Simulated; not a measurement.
Nudged elastic band run: SiW8C8F3

The input (input.yaml):

```yaml
crystal:
  lattice:
    - [5.7956, 0.0, 0.0]
    - [0.0, 5.6612, 0.0]
    - [0.0, 0.0, 16.182614]
  atoms:
    - { symbol: W, position: [0.0, 0.0, 0.0617947] }
    - { symbol: C, position: [0.00416983, 0.25001308, 0.153389] }
    - { symbol: W, position: [0.25233467, -0.00478886, 0.21529085] }
    - { symbol: C, position: [0.07394449, 0.17942655, 0.30479005] }
    - { symbol: W, position: [0.0, 0.5, 0.0617947] }
    - { symbol: C, position: [0.00267856, 0.74949304, 0.16098283] }
    - { symbol: W, position: [0.24341711, 0.48759489, 0.21429613] }
    - { symbol: C, position: [0.31371893, 0.73038809, 0.31303044] }
    - { symbol: W, position: [0.5, 0.0, 0.0617947] }
    - { symbol: C, position: [0.50151577, 0.24810638, 0.16089506] }
    - { symbol: W, position: [0.7567457, 0.0060935, 0.21109855] }
    - { symbol: C, position: [0.9058703, 0.33088498, 0.30756596] }
    - { symbol: W, position: [0.5, 0.5, 0.0617947] }
    - { symbol: C, position: [0.49908618, 0.74984474, 0.1543267] }
    - { symbol: W, position: [0.75041094, 0.50726228, 0.20984352] }
    - { symbol: C, position: [0.53224259, 0.75755525, 0.27744444] }
    - { symbol: Si, position: [0.21723451, 0.75799319, 0.41953326] }
    - { symbol: F, position: [0.33392013, 0.97712025, 0.46411865] }
    - { symbol: F, position: [-0.05537528, 0.785219, 0.42492844] }
    - { symbol: F, position: [0.28558286, 0.52830378, 0.47017063] }
basis:
  ecutwfc: 420.0
kpoints:
  mp_grid: { grid: [4, 4, 1] }
hamiltonian:
  xc: pbe
  dispersion: d3bj
  pseudopotentials: { kind: paw, paw: { folder: soft_1 } }
scf:
  occupations: { method: gaussian, width: 0.05 }
  lower_state_search: "off"
neb:
  images: 5
  f_tol: 0.05
  initial_path: idpp
  max_iterations: 80
  constraints: [{ sites: [0, 4, 8, 12] }]
  final_atoms:
    - { symbol: W, position: [0.0, 0.0, 0.0617947] }
    - { symbol: C, position: [0.00151577, 0.24810638, 0.16089506] }
    - { symbol: W, position: [0.2567457, 0.0060935, 0.21109855] }
    - { symbol: C, position: [0.4058703, 0.33088498, 0.30756596] }
    - { symbol: W, position: [0.0, 0.5, 0.0617947] }
    - { symbol: C, position: [-0.00091382, 0.74984474, 0.1543267] }
    - { symbol: W, position: [0.25041094, 0.50726228, 0.20984352] }
    - { symbol: C, position: [0.03224259, 0.75755525, 0.27744444] }
    - { symbol: W, position: [0.5, 0.0, 0.0617947] }
    - { symbol: C, position: [0.50416983, 0.25001308, 0.153389] }
    - { symbol: W, position: [0.75233467, -0.00478886, 0.21529085] }
    - { symbol: C, position: [0.57394449, 0.17942655, 0.30479005] }
    - { symbol: W, position: [0.5, 0.5, 0.0617947] }
    - { symbol: C, position: [0.50267856, 0.74949304, 0.16098283] }
    - { symbol: W, position: [0.74341711, 0.48759489, 0.21429613] }
    - { symbol: C, position: [0.81371893, 0.73038809, 0.31303044] }
    - { symbol: Si, position: [0.71723451, 0.75799319, 0.41953326] }
    - { symbol: F, position: [0.83392013, 0.97712025, 0.46411865] }
    - { symbol: F, position: [0.44462472, 0.785219, 0.42492844] }
    - { symbol: F, position: [0.78558286, 0.52830378, 0.47017063] }
  order_check: true
```

Launched with:

```bash
$ dft run input.yaml --threads 4 --pin off --max-ram 10240MiB --backend cpu --events-out ev --progress --plain --runs-dir out
```

Output, in part (warnings, iteration lines):

```
NEB end point (image 0): max|allowed force component| = 1.789e-2 eV/Å (the criterion of neb.relax_end_points is 1.000e-2)
NEB end point (image 6): max|allowed force component| = 1.789e-2 eV/Å (the criterion of neb.relax_end_points is 1.000e-2)
WARN: dispersion: an atom stands within reach of a switch of its C6 between two reference coordination numbers of its element: through that C6 alone, e_disp changes by 0.025 eV or more while the distances to its neighbours run over a stretch of 0.05 Å that contains this geometry (sites counted from …
NEB iter   1: max|band force component| = 5.665e0 eV/Å  barrier→ = 11.9304 eV  barrier← = 11.9304 eV  Δτ_max = 0.2000 Å  (89 SCF iters)
NEB iter   2: max|band force component| = 4.640e0 eV/Å  barrier→ = 8.2914 eV  barrier← = 8.2914 eV  Δτ_max = 0.2000 Å  (56 SCF iters)
NEB iter   3: max|band force component| = 1.057e1 eV/Å  barrier→ = 6.9295 eV  barrier← = 6.9295 eV  Δτ_max = 0.1039 Å  (52 SCF iters)
NEB iter   4: max|band force component| = 2.984e0 eV/Å  barrier→ = 6.2318 eV  barrier← = 6.2318 eV  Δτ_max = 0.2000 Å  (48 SCF iters)
NEB iter   5: max|band force component| = 2.297e0 eV/Å  barrier→ = 5.2743 eV  barrier← = 5.2743 eV  Δτ_max = 0.1014 Å  (49 SCF iters)
NEB iter   6: max|band force component| = 1.326e0 eV/Å  barrier→ = 4.9098 eV  barrier← = 4.9098 eV  Δτ_max = 0.2000 Å  (45 SCF iters)
NEB iter   7: max|band force component| = 2.120e0 eV/Å  barrier→ = 4.5227 eV  barrier← = 4.5227 eV  Δτ_max = 0.1022 Å  (47 SCF iters)
NEB iter   8: max|band force component| = 1.405e0 eV/Å  barrier→ = 4.3036 eV  barrier← = 4.3036 eV  Δτ_max = 0.1008 Å  (43 SCF iters)
[... lines left out ...]
NEB iter  80: max|band force component| = 1.609e-1 eV/Å  barrier→ = 3.2845 eV  barrier← = 3.2845 eV  CI = image 4  Δτ_max = 0.1006 Å  (36 SCF iters)
Error: NEB band did not converge after 80 iterations: max|band force component| = 1.61e-1 eV/Å (threshold 5.0e-2); raise `neb.max_iterations` in a new run, which can start from the last band evaluated (`neb.initial_path`, with `crystal.atoms` and `neb.final_atoms` set to its first and last images), …
```

It did not converge within its limit. The band didn't meet its force threshold, so its energies are provisional: the largest band force was still 0.16 eV/Å, and over the last iterations the top stayed at 3.29 eV. Neighbouring images lie up to 3.9 Å apart, so the band is torn or far too coarse. Limits of this set-up: coarse k mesh, thin slab, slab without dipole correction, a typed lattice constant that wasn't relaxed here.

Final band (atoms are numbered from 1 in the order of the input):

```tsv
image	path coordinate (Å)	energy (eV)	W3–C16 (Å)	C4–W11 (Å)	W7–C16 (Å)
0	0.00	0.00	2.34	2.58	2.49
1	3.87	0.56	2.27	2.67	2.36
2	7.74	0.04	3.43	3.14	3.31
3	11.61	2.22	2.50	3.29	2.30
4	15.49	3.28	2.38	2.16	2.37
5	18.03	0.78	3.46	2.45	3.45
6	20.57	0.00	3.43	3.14	3.28
```

Run time: 53 min on 4 threads of Intel(R) Xeon(R) 6975P-C (Granite Rapids), with other jobs on the host, peak memory 3.6 GiB.
